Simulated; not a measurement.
# LiNbO3: a trial structure relaxed, part 3 of 3

Where does LiNbO3 go from the start given, structure listed in a database for this formula (R-3, No. 148)?

DFT PBE, scalar-relativistic, plane waves, PAW.

## Step 4: Full relaxation

Input file input.yaml:

```yaml
crystal:
  lattice:
    - [2.6253721759, 1.5157593325, 4.8157266829]
    - [-2.6253721759, 1.5157593325, 4.8157266829]
    - [0.0, -3.031518665, 4.8157266829]
  atoms:
    - { symbol: Li, position: [0.3592914276, 0.3592914276, 0.3592914276] }
    - { symbol: Li, position: [0.6407085724, 0.6407085724, 0.6407085724] }
    - { symbol: Nb, position: [0.1445315623, 0.1445315623, 0.1445315623] }
    - { symbol: Nb, position: [0.8554684377, 0.8554684377, 0.8554684377] }
    - { symbol: O, position: [0.2132535544, 0.562804643, 0.9553460991] }
    - { symbol: O, position: [0.562804643, 0.9553460991, 0.2132535544] }
    - { symbol: O, position: [0.9553460991, 0.2132535544, 0.562804643] }
    - { symbol: O, position: [0.7867464456, 0.437195357, 0.0446539009] }
    - { symbol: O, position: [0.437195357, 0.0446539009, 0.7867464456] }
    - { symbol: O, position: [0.0446539009, 0.7867464456, 0.437195357] }
basis:
  ecutwfc: 420
kpoints:
  mp_grid: { grid: [6, 6, 6] }
hamiltonian:
  xc: pbe
scf:
  occupations: { method: gaussian, width: 0.02 }
output:
  forces: true
  stress: true
  eigenvalues: true
relax:
  adjacent_minimum: "off"
  f_tol: 0.01
  max_steps: 80
  cell: { stress_tol: 0.05 }
```

Command:

```console
> dft run input.yaml --threads 1 --pin off --max-ram 2560MiB --backend cpu --events-out ev --progress --plain --runs-dir out
```

Output:

```text
Warning: RAYON_NUM_THREADS=1 ignored (pool sized by the plan → 1); use --threads N
[... 10 set-up lines as earlier in the session ...]
Crystal: 10 atoms, lattice volume = 114.983 Å³
Basis set: ecut = 420 eV, 2237 PW (Γ), exchange–correlation on 80×80×80 points (8 copies of the dense FFT grid, shifted against one another)
Bands: 44, of which v1, the nominal top of the filled ones, is band 34 counted from 1 (33 counted from 0)
[... 2 set-up lines as earlier in the session ...]
k-points: 40 of 216
[... 10 set-up lines as earlier in the session ...]
SCF iter   1: F=—  HF=-12929.298137 eV  |F-HF|=—  |Δ(HF+E_count)|=         —  Δρ=3.72e-3  dr2=9.22e-3  ethr=1.77e-3  ⟨swp⟩=6.6  Hψ=6967  notcnv=0
preconditioner: auto → Resta (q_TF=auto, 2.500 Å⁻¹)  ε∞=5.4  [insulator: Δε(μ)=3.933 eV  Ē_g=11.415 eV  σ=0.020 eV  W_gap=1.00  n_scr=26 (ndim 8)  ℏωp=24.0 eV  f_vac=0.026  D(μ)=0.00/eV (n_scr^D=0)  ε∞_Penn≈5.4]
SCF iter   2: F=—  HF=-12929.300277 eV  |F-HF|=—  |Δ(HF+E_count)|=   2.14e-3  Δρ=1.76e-3  dr2=1.73e-3  ethr=1.36e-5  ⟨swp⟩=2.0  Hψ=3196  notcnv=0  defer=160
SCF iter   3: F=—  HF=-12929.300635 eV  |F-HF|=—  |Δ(HF+E_count)|=   3.57e-4  Δρ=9.00e-4  dr2=4.09e-4  ethr=2.55e-6  ⟨swp⟩=2.2  Hψ=2322  notcnv=0  defer=160
SCF iter   4: F=—  HF=-12929.300874 eV  |F-HF|=—  |Δ(HF+E_count)|=   2.39e-4  Δρ=1.71e-4  dr2=2.91e-5  ethr=6.01e-7  ⟨swp⟩=2.3  Hψ=2577  notcnv=0  defer=160
SCF iter   5: F=—  HF=-12929.300891 eV  |F-HF|=—  |Δ(HF+E_count)|=   1.68e-5  Δρ=3.18e-5  dr2=2.08e-6  ethr=4.28e-8  ⟨swp⟩=2.0  Hψ=2328  notcnv=0  defer=160
SCF iter   6: F=—  HF=-12929.300891 eV  |F-HF|=—  |Δ(HF+E_count)|=   6.65e-7  Δρ=9.10e-6  dr2=1.42e-7  ethr=3.05e-9  ⟨swp⟩=2.0  Hψ=2320  notcnv=0  defer=160
SCF iter   7: F=-12929.300892 eV  HF=-12929.300891 eV  |F-HF|=1.73e-8  |Δ(HF+E_count)|=   1.38e-7  Δρ=2.25e-6  dr2=8.49e-9  ethr=1.47e-10  ⟨swp⟩=8.5  Hψ=6532  notcnv=0
SCF 1 converged in 7 iterations: F = -12929.300892 eV  dr2 = 8.49e-9
relax step   1: F+E_penalty+E_count = -12929.30089151 eV  Δ(F+E_penalty+E_count) = +0.000e0 eV  max|allowed force component| = 3.692e-2 eV/Å  Δτ_max = 0.0000 Å  P = -0.239 GPa  Ω = 114.983 Å³  (7 SCF iters, dr2 threshold 1.00e-7 eV, accepted)
Crystal: 10 atoms, lattice volume = 114.863 Å³
[... 2 set-up lines as earlier in the session ...]
iter 1 solved again at ethr=2.31e-7 eV; its pass at ethr=3.10e-3 eV (dr2=1.57e-4 eV) is discarded
SCF iter   1: F=—  HF=-12929.301834 eV  |F-HF|=—  |Δ(HF+E_count)|=         —  Δρ=4.85e-4  dr2=1.25e-4  ethr=2.31e-7  ⟨swp⟩=2.3  Hψ=7476  notcnv=0
preconditioner: auto → Resta (q_TF=auto, 2.500 Å⁻¹)  ε∞=5.4  [insulator: Δε(μ)=3.972 eV  Ē_g=11.450 eV  σ=0.020 eV  W_gap=1.00  n_scr=26 (ndim 8)  ℏωp=24.0 eV  f_vac=0.025  D(μ)=0.00/eV (n_scr^D=0)  ε∞_Penn≈5.4]
SCF iter   2: F=—  HF=-12929.301874 eV  |F-HF|=—  |Δ(HF+E_count)|=   3.91e-5  Δρ=2.63e-4  dr2=4.18e-5  ethr=1.84e-7  ⟨swp⟩=2.1  Hψ=2600  notcnv=0
SCF iter   3: F=—  HF=-12929.301896 eV  |F-HF|=—  |Δ(HF+E_count)|=   2.20e-5  Δρ=1.48e-4  dr2=2.55e-5  ethr=6.14e-8  ⟨swp⟩=2.6  Hψ=3001  notcnv=0
SCF iter   4: F=—  HF=-12929.301892 eV  |F-HF|=—  |Δ(HF+E_count)|=   3.87e-6  Δρ=2.32e-5  dr2=5.36e-7  ethr=3.75e-8  ⟨swp⟩=2.2  Hψ=2455  notcnv=0
SCF iter   5: F=-12929.301892 eV  HF=-12929.301892 eV  |F-HF|=2.90e-8  |Δ(HF+E_count)|=   3.23e-7  Δρ=5.69e-6  dr2=2.97e-8  ethr=3.89e-10  ⟨swp⟩=4.3  Hψ=5545  notcnv=0
SCF 2 converged in 5 iterations: F = -12929.301892 eV  dr2 = 2.97e-8
relax step   2: F+E_penalty+E_count = -12929.30189201 eV  Δ(F+E_penalty+E_count) = -1.001e-3 eV  max|allowed force component| = 2.557e-2 eV/Å  Δτ_max = 0.0087 Å  P = +0.002 GPa  Ω = 114.863 Å³  energy of the carried Pulay correction = +4.559e-4 eV  (5 SCF iters, dr2 threshold 2.65e-7 eV, accepted)
Crystal: 10 atoms, lattice volume = 114.704 Å³
iter 1 solved again at ethr=4.89e-7 eV; its pass at ethr=3.10e-3 eV (dr2=3.32e-4 eV) is discarded
SCF iter   1: F=—  HF=-12929.303063 eV  |F-HF|=—  |Δ(HF+E_count)|=         —  Δρ=5.11e-4  dr2=3.44e-4  ethr=4.89e-7  ⟨swp⟩=2.9  Hψ=7296  notcnv=0
preconditioner: auto → Resta (q_TF=auto, 2.501 Å⁻¹)  ε∞=5.4  [insulator: Δε(μ)=3.971 eV  Ē_g=11.454 eV  σ=0.020 eV  W_gap=1.00  n_scr=26 (ndim 8)  ℏωp=24.0 eV  f_vac=0.025  D(μ)=0.00/eV (n_scr^D=0)  ε∞_Penn≈5.4]
SCF iter   2: F=—  HF=-12929.303035 eV  |F-HF|=—  |Δ(HF+E_count)|=   2.84e-5  Δρ=2.92e-4  dr2=1.17e-4  ethr=4.89e-7  ⟨swp⟩=1.9  Hψ=2410  notcnv=0
SCF iter   3: F=—  HF=-12929.303030 eV  |F-HF|=—  |Δ(HF+E_count)|=   5.46e-6  Δρ=2.35e-4  dr2=7.29e-5  ethr=1.73e-7  ⟨swp⟩=2.0  Hψ=2480  notcnv=0
SCF iter   4: F=—  HF=-12929.303020 eV  |F-HF|=—  |Δ(HF+E_count)|=   9.54e-6  Δρ=4.06e-5  dr2=1.89e-6  ethr=1.07e-7  ⟨swp⟩=2.2  Hψ=2442  notcnv=0
SCF iter   5: F=—  HF=-12929.303021 eV  |F-HF|=—  |Δ(HF+E_count)|=   1.30e-6  Δρ=8.93e-6  dr2=8.45e-8  ethr=2.77e-9  ⟨swp⟩=2.0  Hψ=2997  notcnv=0
SCF iter   6: F=-12929.303021 eV  HF=-12929.303021 eV  |F-HF|=1.22e-8  |Δ(HF+E_count)|=   1.27e-7  Δρ=2.03e-6  dr2=6.55e-9  ethr=9.58e-11  ⟨swp⟩=4.2  Hψ=5483  notcnv=0
SCF 3 converged in 6 iterations: F = -12929.303021 eV  dr2 = 6.55e-9
relax step   3: F+E_penalty+E_count = -12929.30302146 eV  Δ(F+E_penalty+E_count) = -1.129e-3 eV  max|allowed force component| = 2.284e-2 eV/Å  Δτ_max = 0.0091 Å  P = +0.065 GPa  Ω = 114.704 Å³  energy of the carried Pulay correction = +1.055e-3 eV  (6 SCF iters, dr2 threshold 6.52e-8 eV, accepted)
Crystal: 10 atoms, lattice volume = 114.761 Å³
iter 1 solved again at ethr=5.99e-7 eV; its pass at ethr=3.10e-3 eV (dr2=4.07e-4 eV) is discarded
SCF iter   1: F=—  HF=-12929.303148 eV  |F-HF|=—  |Δ(HF+E_count)|=         —  Δρ=6.24e-4  dr2=4.35e-4  ethr=5.99e-7  ⟨swp⟩=3.0  Hψ=7202  notcnv=0
preconditioner: auto → Resta (q_TF=auto, 2.500 Å⁻¹)  ε∞=5.4  [insulator: Δε(μ)=3.967 eV  Ē_g=11.450 eV  σ=0.020 eV  W_gap=1.00  n_scr=26 (ndim 8)  ℏωp=24.0 eV  f_vac=0.026  D(μ)=0.00/eV (n_scr^D=0)  ε∞_Penn≈5.4]
SCF iter   2: F=—  HF=-12929.303125 eV  |F-HF|=—  |Δ(HF+E_count)|=   2.31e-5  Δρ=3.54e-4  dr2=1.63e-4  ethr=5.99e-7  ⟨swp⟩=1.0  Hψ=1760  notcnv=0
SCF iter   3: F=—  HF=-12929.303099 eV  |F-HF|=—  |Δ(HF+E_count)|=   2.60e-5  Δρ=7.51e-5  dr2=8.93e-6  ethr=2.40e-7  ⟨swp⟩=2.0  Hψ=2452  notcnv=0
SCF iter   4: F=—  HF=-12929.303106 eV  |F-HF|=—  |Δ(HF+E_count)|=   6.83e-6  Δρ=5.62e-5  dr2=4.02e-6  ethr=1.31e-8  ⟨swp⟩=2.0  Hψ=2515  notcnv=0
SCF iter   5: F=—  HF=-12929.303106 eV  |F-HF|=—  |Δ(HF+E_count)|=   1.77e-7  Δρ=1.69e-5  dr2=2.37e-7  ethr=5.92e-9  ⟨swp⟩=2.0  Hψ=2434  notcnv=0
SCF iter   6: F=-12929.303106 eV  HF=-12929.303106 eV  |F-HF|=2.55e-8  |Δ(HF+E_count)|=   3.11e-7  Δρ=3.00e-6  dr2=1.89e-8  ethr=4.79e-11  ⟨swp⟩=2.8  Hψ=5941  notcnv=0
SCF 4 converged in 6 iterations: F = -12929.303106 eV  dr2 = 1.89e-8
relax step   4: F+E_penalty+E_count = -12929.30310642 eV  Δ(F+E_penalty+E_count) = -8.497e-5 eV  max|allowed force component| = 1.239e-2 eV/Å  Δτ_max = 0.0115 Å  P = +0.014 GPa  Ω = 114.761 Å³  energy of the carried Pulay correction = +8.413e-4 eV  (6 SCF iters, dr2 threshold 3.26e-8 eV, accepted)
Crystal: 10 atoms, lattice volume = 114.743 Å³
iter 1 solved again at ethr=6.60e-8 eV; its pass at ethr=3.10e-3 eV (dr2=4.49e-5 eV) is discarded
SCF iter   1: F=—  HF=-12929.303213 eV  |F-HF|=—  |Δ(HF+E_count)|=         —  Δρ=2.21e-4  dr2=4.76e-5  ethr=6.60e-8  ⟨swp⟩=2.3  Hψ=6649  notcnv=0
preconditioner: auto → Resta (q_TF=auto, 2.500 Å⁻¹)  ε∞=5.4  [insulator: Δε(μ)=3.969 eV  Ē_g=11.450 eV  σ=0.020 eV  W_gap=1.00  n_scr=26 (ndim 8)  ℏωp=24.0 eV  f_vac=0.026  D(μ)=0.00/eV (n_scr^D=0)  ε∞_Penn≈5.4]
SCF iter   2: F=—  HF=-12929.303216 eV  |F-HF|=—  |Δ(HF+E_count)|=   3.17e-6  Δρ=1.22e-4  dr2=1.76e-5  ethr=6.60e-8  ⟨swp⟩=1.0  Hψ=1760  notcnv=0
SCF iter   3: F=—  HF=-12929.303210 eV  |F-HF|=—  |Δ(HF+E_count)|=   5.33e-6  Δρ=3.86e-5  dr2=1.96e-6  ethr=2.59e-8  ⟨swp⟩=2.0  Hψ=2478  notcnv=0
SCF iter   4: F=—  HF=-12929.303210 eV  |F-HF|=—  |Δ(HF+E_count)|=   2.99e-7  Δρ=1.62e-5  dr2=3.78e-7  ethr=2.88e-9  ⟨swp⟩=2.1  Hψ=2475  notcnv=0
SCF iter   5: F=—  HF=-12929.303210 eV  |F-HF|=—  |Δ(HF+E_count)|=   8.81e-9  Δρ=4.82e-6  dr2=3.34e-8  ethr=5.56e-10  ⟨swp⟩=2.4  Hψ=3003  notcnv=0
SCF iter   6: F=-12929.303210 eV  HF=-12929.303210 eV  |F-HF|=2.56e-9  |Δ(HF+E_count)|=   2.31e-8  Δρ=8.69e-7  dr2=1.69e-9  ethr=2.99e-11  ⟨swp⟩=4.0  Hψ=5349  notcnv=0
SCF 5 converged in 6 iterations: F = -12929.303210 eV  dr2 = 1.69e-9
relax step   5: F+E_penalty+E_count = -12929.30321019 eV  Δ(F+E_penalty+E_count) = -1.038e-4 eV  max|allowed force component| = 7.595e-3 eV/Å  Δτ_max = 0.0026 Å  P = +0.009 GPa  Ω = 114.743 Å³  energy of the carried Pulay correction = +9.094e-4 eV  (6 SCF iters, dr2 threshold 2.03e-8 eV, accepted)
[... 1 set-up line as earlier in the session ...]
iter 1 solved again at ethr=7.03e-8 eV; its pass at ethr=3.10e-3 eV (dr2=4.78e-5 eV) is discarded
SCF iter   1: F=—  HF=-12929.302313 eV  |F-HF|=—  |Δ(HF+E_count)|=         —  Δρ=1.80e-5  dr2=5.75e-8  ethr=7.03e-8  ⟨swp⟩=3.1  Hψ=11585  notcnv=0
SCF iter   2: F=—  HF=-12929.302321 eV  |F-HF|=—  |Δ(HF+E_count)|=   8.14e-6  Δρ=8.80e-6  dr2=2.20e-8  ethr=8.46e-11  ⟨swp⟩=2.1  Hψ=3122  notcnv=0
SCF iter   3: F=—  HF=-12929.302321 eV  |F-HF|=—  |Δ(HF+E_count)|=   2.26e-8  Δρ=4.14e-6  dr2=3.52e-9  ethr=3.24e-11  ⟨swp⟩=2.5  Hψ=2444  notcnv=0
SCF iter   4: F=—  HF=-12929.302321 eV  |F-HF|=—  |Δ(HF+E_count)|=   6.82e-9  Δρ=3.87e-7  dr2=1.78e-10  ethr=5.17e-12  ⟨swp⟩=2.0  Hψ=2720  notcnv=0
SCF iter   5: F=-12929.302321 eV  HF=-12929.302321 eV  |F-HF|=5.28e-11  |Δ(HF+E_count)|=  1.87e-10  Δρ=1.22e-7  dr2=4.15e-11  ethr=1.00e-12  ⟨swp⟩=4.3  Hψ=5400  notcnv=0
SCF 6 converged in 5 iterations: F = -12929.302321 eV  dr2 = 4.15e-11
relax step   6: F+E_penalty+E_count = -12929.30232138 eV  Δ(F+E_penalty+E_count) = +8.888e-4 eV  max|allowed force component| = 7.612e-3 eV/Å  Δτ_max = 0.0000 Å  P = -0.005 GPa  Ω = 114.743 Å³  stress off target by 1.13e-2 GPa  SCF on the basis re-selected at this cell (its energy is not comparable with the rows above)  (5 SCF iters)
basis re-selected at this cell: Δ(F+E_penalty+E_count) = +8.888e-4 eV, ΔP = -0.014 GPa vs the last step (what re-selecting the basis moved, of the pressure what is left beyond the Pulay correction that the steps carried, after the strain that the cell walked since its last selection, with what the two solves' SCF thresholds leave and, on support functions, any second-order correction that the steps lacked; it is no measure of the basis error at this ecutwfc). This SCF's stress stands 1.13e-2 GPa from its target on what of the cell is left free (relax.cell.stress_tol is 5.00e-2 GPa) and its largest allowed force component is 7.61e-3 eV/Å (relax.f_tol is 1.00e-2 eV/Å): within both
SCF converged after 5 iterations
Free energy (F): -12929.302321 eV
Harris-Foulkes:  -12929.302321 eV  (|F-HF|=5.28e-11)
Internal energy: -12929.302321 eV  (E = F + TS)
E sigma→0 (E₀):  -12929.302321 eV
Fermi energy:    8.097675 eV
--- Per-component energies (eV) ---
  E_band       = -589.376073
  E_kinetic    = 1883.067662
  E_local      = -4809.148506  (includes V_loc(G=0)·N_el)
  E_nonlocal   = 450.403777
  E_hartree    = 1678.572366
  E_xc         = -817.249111
  E_vxc        = -1020.623657  (∫ρ·V_xc dr)
  E_paw        = -7133.429324  (= ΣΔE_a)
  E_vpaw       = -450.234637  (= ΣTr[D̂ρ^β])
  E_aug_tail   = 0.014687  (compensation charges beyond the density's cutoff)
  E_ewald      = -4181.533872
  E_smearing   = -0.000000  (= −TS)
  E_closure    = -0.000000  (closes the sum)
  Σ components = -12929.302321   (vs F -12929.302321, Δ=0.00e0)
--- Forces (eV/Å), atoms counted from 1 ---
  atom   1  Li    -0.00000000    -0.00000000     0.00010904
  atom   2  Li     0.00000000     0.00000000    -0.00010904
  atom   3  Nb     0.00000000     0.00000000    -0.00761209
  atom   4  Nb     0.00000000    -0.00000000     0.00761209
  atom   5  O     -0.00509539     0.00200901    -0.00374403
  atom   6  O      0.00428755     0.00340823    -0.00374403
  atom   7  O      0.00080785    -0.00541724    -0.00374403
  atom   8  O      0.00509539    -0.00200901     0.00374403
  atom   9  O     -0.00428755    -0.00340823     0.00374403
  atom  10  O     -0.00080785     0.00541724     0.00374403
  max |Σ_I F_I| component: 4.01e-18 eV/Å
--- Stress (GPa, compression-positive) ---
       -0.011275       0.000000       0.000000
       -0.000000      -0.011275      -0.000000
        0.000000      -0.000000       0.006107
  P = ⅓ Tr σ = -0.0055 GPa (-0.055 kbar)
--- Band table (eV; the first three rows and the last of 40) ---
  k-point 0: bands = ["-47.8762", "-47.7990", "-36.5410", "-36.5324", "-24.3401", "-24.3401", "-24.0527", "-23.9019", "-23.9019", "-23.8942", "-10.6362", "-9.7072", "-9.7072", "-9.2217", "-9.2217", "-9.2189", "2.0985", "2.8380", "2.8380", "2.9245", "2.9245", "3.2462", "3.3478", "3.3478", "4.2979", "4.5039", "4.5039", "4.9657", "5.6142", "5.6214", "5.6214", "5.7853", "5.9139", "5.9139", "10.5215", "10.7750", "10.9654", "10.9654", "11.1612", "11.1612", "13.1032", "14.2272", "14.2272", "14.7068"]
  k-point 1: bands = ["-47.8717", "-47.8036", "-36.5405", "-36.5329", "-24.3510", "-24.3253", "-24.0376", "-23.9561", "-23.8946", "-23.8677", "-10.5477", "-9.7626", "-9.7197", "-9.3199", "-9.2502", "-9.1052", "2.1913", "2.4676", "2.5512", "2.7858", "3.0913", "3.4146", "3.4460", "3.6306", "3.9368", "4.5617", "4.9515", "5.2010", "5.3213", "5.4277", "5.7186", "5.7969", "5.8572", "5.9517", "10.4444", "10.5918", "10.9635", "11.0690", "11.1728", "11.2256", "13.4262", "14.0811", "14.1732", "14.7014"]
  k-point 2: bands = ["-47.8600", "-47.8153", "-36.5392", "-36.5342", "-24.3710", "-24.2882", "-24.0275", "-24.0017", "-23.8883", "-23.8585", "-10.3238", "-9.8831", "-9.7425", "-9.4256", "-9.3012", "-9.0150", "2.1344", "2.2627", "2.4330", "2.6993", "2.7968", "3.4900", "3.7573", "3.9440", "4.0252", "4.4178", "4.9286", "5.2197", "5.4211", "5.5502", "5.6402", "5.8004", "5.8778", "5.9611", "10.2769", "10.2883", "10.8764", "11.0334", "11.3370", "11.4387", "13.5067", "13.9746", "14.4779", "14.7312"]
  k-point 39: bands = ["-47.8759", "-47.7992", "-36.5410", "-36.5325", "-24.3416", "-24.3416", "-24.0619", "-23.9007", "-23.9007", "-23.8868", "-10.4381", "-9.6910", "-9.6910", "-9.4532", "-9.2304", "-9.2304", "2.5597", "2.5597", "2.9468", "2.9551", "3.0908", "3.0908", "3.6080", "3.6080", "4.2175", "4.2428", "4.2428", "4.3739", "5.3327", "5.7433", "5.8037", "5.8037", "5.8082", "5.8082", "10.4573", "10.9674", "10.9674", "11.0313", "11.1975", "11.1975", "14.2081", "14.2081", "14.4962", "14.6072"]
--- Relaxed structure (5 steps of the walk, 5 accepted, 1 SCFs on fresh bases) ---
  F+E_penalty+E_count = -12929.30232138 eV   max|allowed force component| = 7.612e-3 eV/Å   (the final SCF, on the basis selected at the relaxed cell)
  cell:  # Å, volume = 114.7426 Å³
    - [2.622617110838445, 1.5141686949238946, 4.815753513639574]
    - [-2.622617110838445, 1.5141686949238946, 4.815753513639574]
    - [-6.62266273326028e-20, -3.0283373898477888, 4.815753513639574]
  atoms:
    - { symbol: Li, position: [0.3570835271040819, 0.3570835271040819, 0.357083527104082] }
    - { symbol: Li, position: [0.6429164728959181, 0.6429164728959181, 0.6429164728959184] }
    - { symbol: Nb, position: [0.14424226721996639, 0.14424226721996639, 0.1442422672199664] }
    - { symbol: Nb, position: [0.8557577327800336, 0.8557577327800336, 0.8557577327800339] }
    - { symbol: O, position: [0.21329432752237965, 0.5625114221870433, 0.9560336688414757] }
    - { symbol: O, position: [0.5625114221870433, 0.9560336688414756, 0.21329432752237976] }
    - { symbol: O, position: [0.9560336688414757, 0.21329432752237965, 0.5625114221870433] }
    - { symbol: O, position: [0.7867056724776205, 0.4374885778129568, 0.043966331158524496] }
    - { symbol: O, position: [0.4374885778129569, 0.043966331158524496, 0.7867056724776202] }
    - { symbol: O, position: [0.04396633115852433, 0.7867056724776205, 0.4374885778129568] }
```

Run time: 64 s. Hardware: 1 thread of Intel Xeon Platinum 8259CL at 2.50GHz (Skylake/Cascade Lake), shared host; peak memory 0.55 GiB.

The steps of the relaxation:

```
step  E - E(step 1) (eV/cell)  largest force component (eV/Å)  pressure (GPa)  volume (Å³)
   1                   0.0000                          0.0369           -0.24       114.98
   2                  -0.0010                          0.0256            0.00       114.86
   3                  -0.0021                          0.0228            0.06       114.70
   4                  -0.0022                          0.0124            0.01       114.76
   5                  -0.0023                          0.0076            0.01       114.74
   6                  -0.0014                          0.0076           -0.01       114.74
```

Step 1 is the start. Step 6 repeats the geometry before it on a plane-wave basis chosen anew for that cell, so its energy need not be comparable with the rows above.

Lengths and angles in the start's conventional setting:

|  | before | after | change |
| --- | --- | --- | --- |
| a (Å) | 5.251 | 5.245 | -0.1 % |
| b (Å) | 5.251 | 5.245 | -0.1 % |
| c (Å) | 14.447 | 14.447 | 0.0 % |
| volume (Å³/atom) | 11.50 | 11.47 | -0.2 % |
| shortest distance (Å) | 1.895 | 1.893 | -0.1 % |
| space group (0.01 Å) | R-3 | R-3 | same |

Forces and stress were held to the start's 6 operations: a distortion of lower symmetry was not tested.

## Step 5: Changed: hubbard.sites [{species: Nb, l: d, u_eff: 3.0}], hubbard.double_counting fll

Input file input.yaml:

```yaml
crystal:
  lattice:
    - [2.6226171108, 1.5141686949, 4.8157535136]
    - [-2.6226171108, 1.5141686949, 4.8157535136]
    - [0.0, -3.0283373898, 4.8157535136]
  atoms:
    - { symbol: Li, position: [0.3570835271, 0.3570835271, 0.3570835271] }
    - { symbol: Li, position: [0.6429164729, 0.6429164729, 0.6429164729] }
    - { symbol: Nb, position: [0.1442422672, 0.1442422672, 0.1442422672] }
    - { symbol: Nb, position: [0.8557577328, 0.8557577328, 0.8557577328] }
    - { symbol: O, position: [0.2132943275, 0.5625114222, 0.9560336688] }
    - { symbol: O, position: [0.5625114222, 0.9560336688, 0.2132943275] }
    - { symbol: O, position: [0.9560336688, 0.2132943275, 0.5625114222] }
    - { symbol: O, position: [0.7867056725, 0.4374885778, 0.0439663312] }
    - { symbol: O, position: [0.4374885778, 0.0439663312, 0.7867056725] }
    - { symbol: O, position: [0.0439663312, 0.7867056725, 0.4374885778] }
basis:
  ecutwfc: 420
kpoints:
  mp_grid: { grid: [6, 6, 6] }
hamiltonian:
  xc: pbe
  hubbard: { sites: [{ species: Nb, l: d, u_eff: 3.0 }], double_counting: fll }
scf:
  occupations: { method: gaussian, width: 0.02 }
output:
  forces: true
  eigenvalues: true
  stress: true
```

Command:

```console
> dft run input.yaml --threads 1 --pin off --max-ram 2560MiB --backend cpu --events-out ev --progress --plain --runs-dir out
```

Output, cut to the lines that bear on the results:

```text
Warning: RAYON_NUM_THREADS=1 ignored (pool sized by the plan → 1); use --threads N
Li: projections on atomic orbitals take those of the free atom 1s2 2s1, of charge +0.00 (hamiltonian.pseudopotentials.projection_atoms); the dataset's partial waves leave at most 8.9e-11 of an orbital's norm unspanned inside its sphere
[...]
  atom   5  O      0.10494760    -0.02670753     0.00215393
  atom   6  O     -0.07560320    -0.07753352     0.00215393
  atom   7  O     -0.02934440     0.10424105     0.00215393
  atom   8  O     -0.10494760     0.02670753    -0.00215393
[...]
--- Stress (GPa, compression-positive) ---
        1.171225       0.000000       0.000000
       -0.000000       1.171225      -0.000000
        0.000000      -0.000000       0.095748
  P = ⅓ Tr σ = 0.8127 GPa (8.127 kbar)
--- Band table (eV; the first three rows and the last of 40) ---
[...]
Occupation matrices written to <dir>
```

It took 17 s on 1 thread of Intel Xeon Platinum 8259CL at 2.50GHz (Skylake/Cascade Lake), shared host; peak memory 0.64 GiB.

| run | ending | energy change | pressure (GPa) | gap (eV) | force (eV/Å) | cycles | time |
| --- | --- | --- | --- | --- | --- | --- | --- |
| step 4 | converged | 0 | 0.0 | 3.97 | 0.01 | - | 64 s |
| variant | converged | +638.8 meV/atom (U changed: no physical gain or loss) | 0.8 | 4.18 | 0.15 | 9 | 17 s |

Changing the Hubbard U moves the energy by +638.8 meV/atom, and the pressure goes from 0.0 to 0.8 GPa, the gap on the mesh goes from 3.97 to 4.18 eV and the largest force goes from 0.01 to 0.15 eV/Å. The U term adds an energy of its own, so the shift says nothing about which run is better. U shifts the shell's levels, filled ones down and empty ones up, which widens the gap here.

## Step 6: Results

The summary covers parts 1 to 3. Changes of volume or cell count from the first structure of part 1.

Formation energies count from the elements, computed with the same settings in runs not shown here.

| quantity | value |
| --- | --- |
| cell (conventional) | a = 5.245 Å, b = 5.245 Å, c = 14.447 Å, α = 90.00°, β = 90.00°, γ = 120.00° |
| space group | R-3 (No. 148) |
| volume | 11.47 Å³/atom |
| gap on the mesh | 3.97 eV |
| formation energy from the elements | -2.555 eV/atom |

What this shows: The space group stayed R-3, and from the first guess the volume went from 11.72 to 11.47 Å³/atom. With -2.56 eV/atom it lies under the elements, which doesn't yet make it stable against other compounds of them.
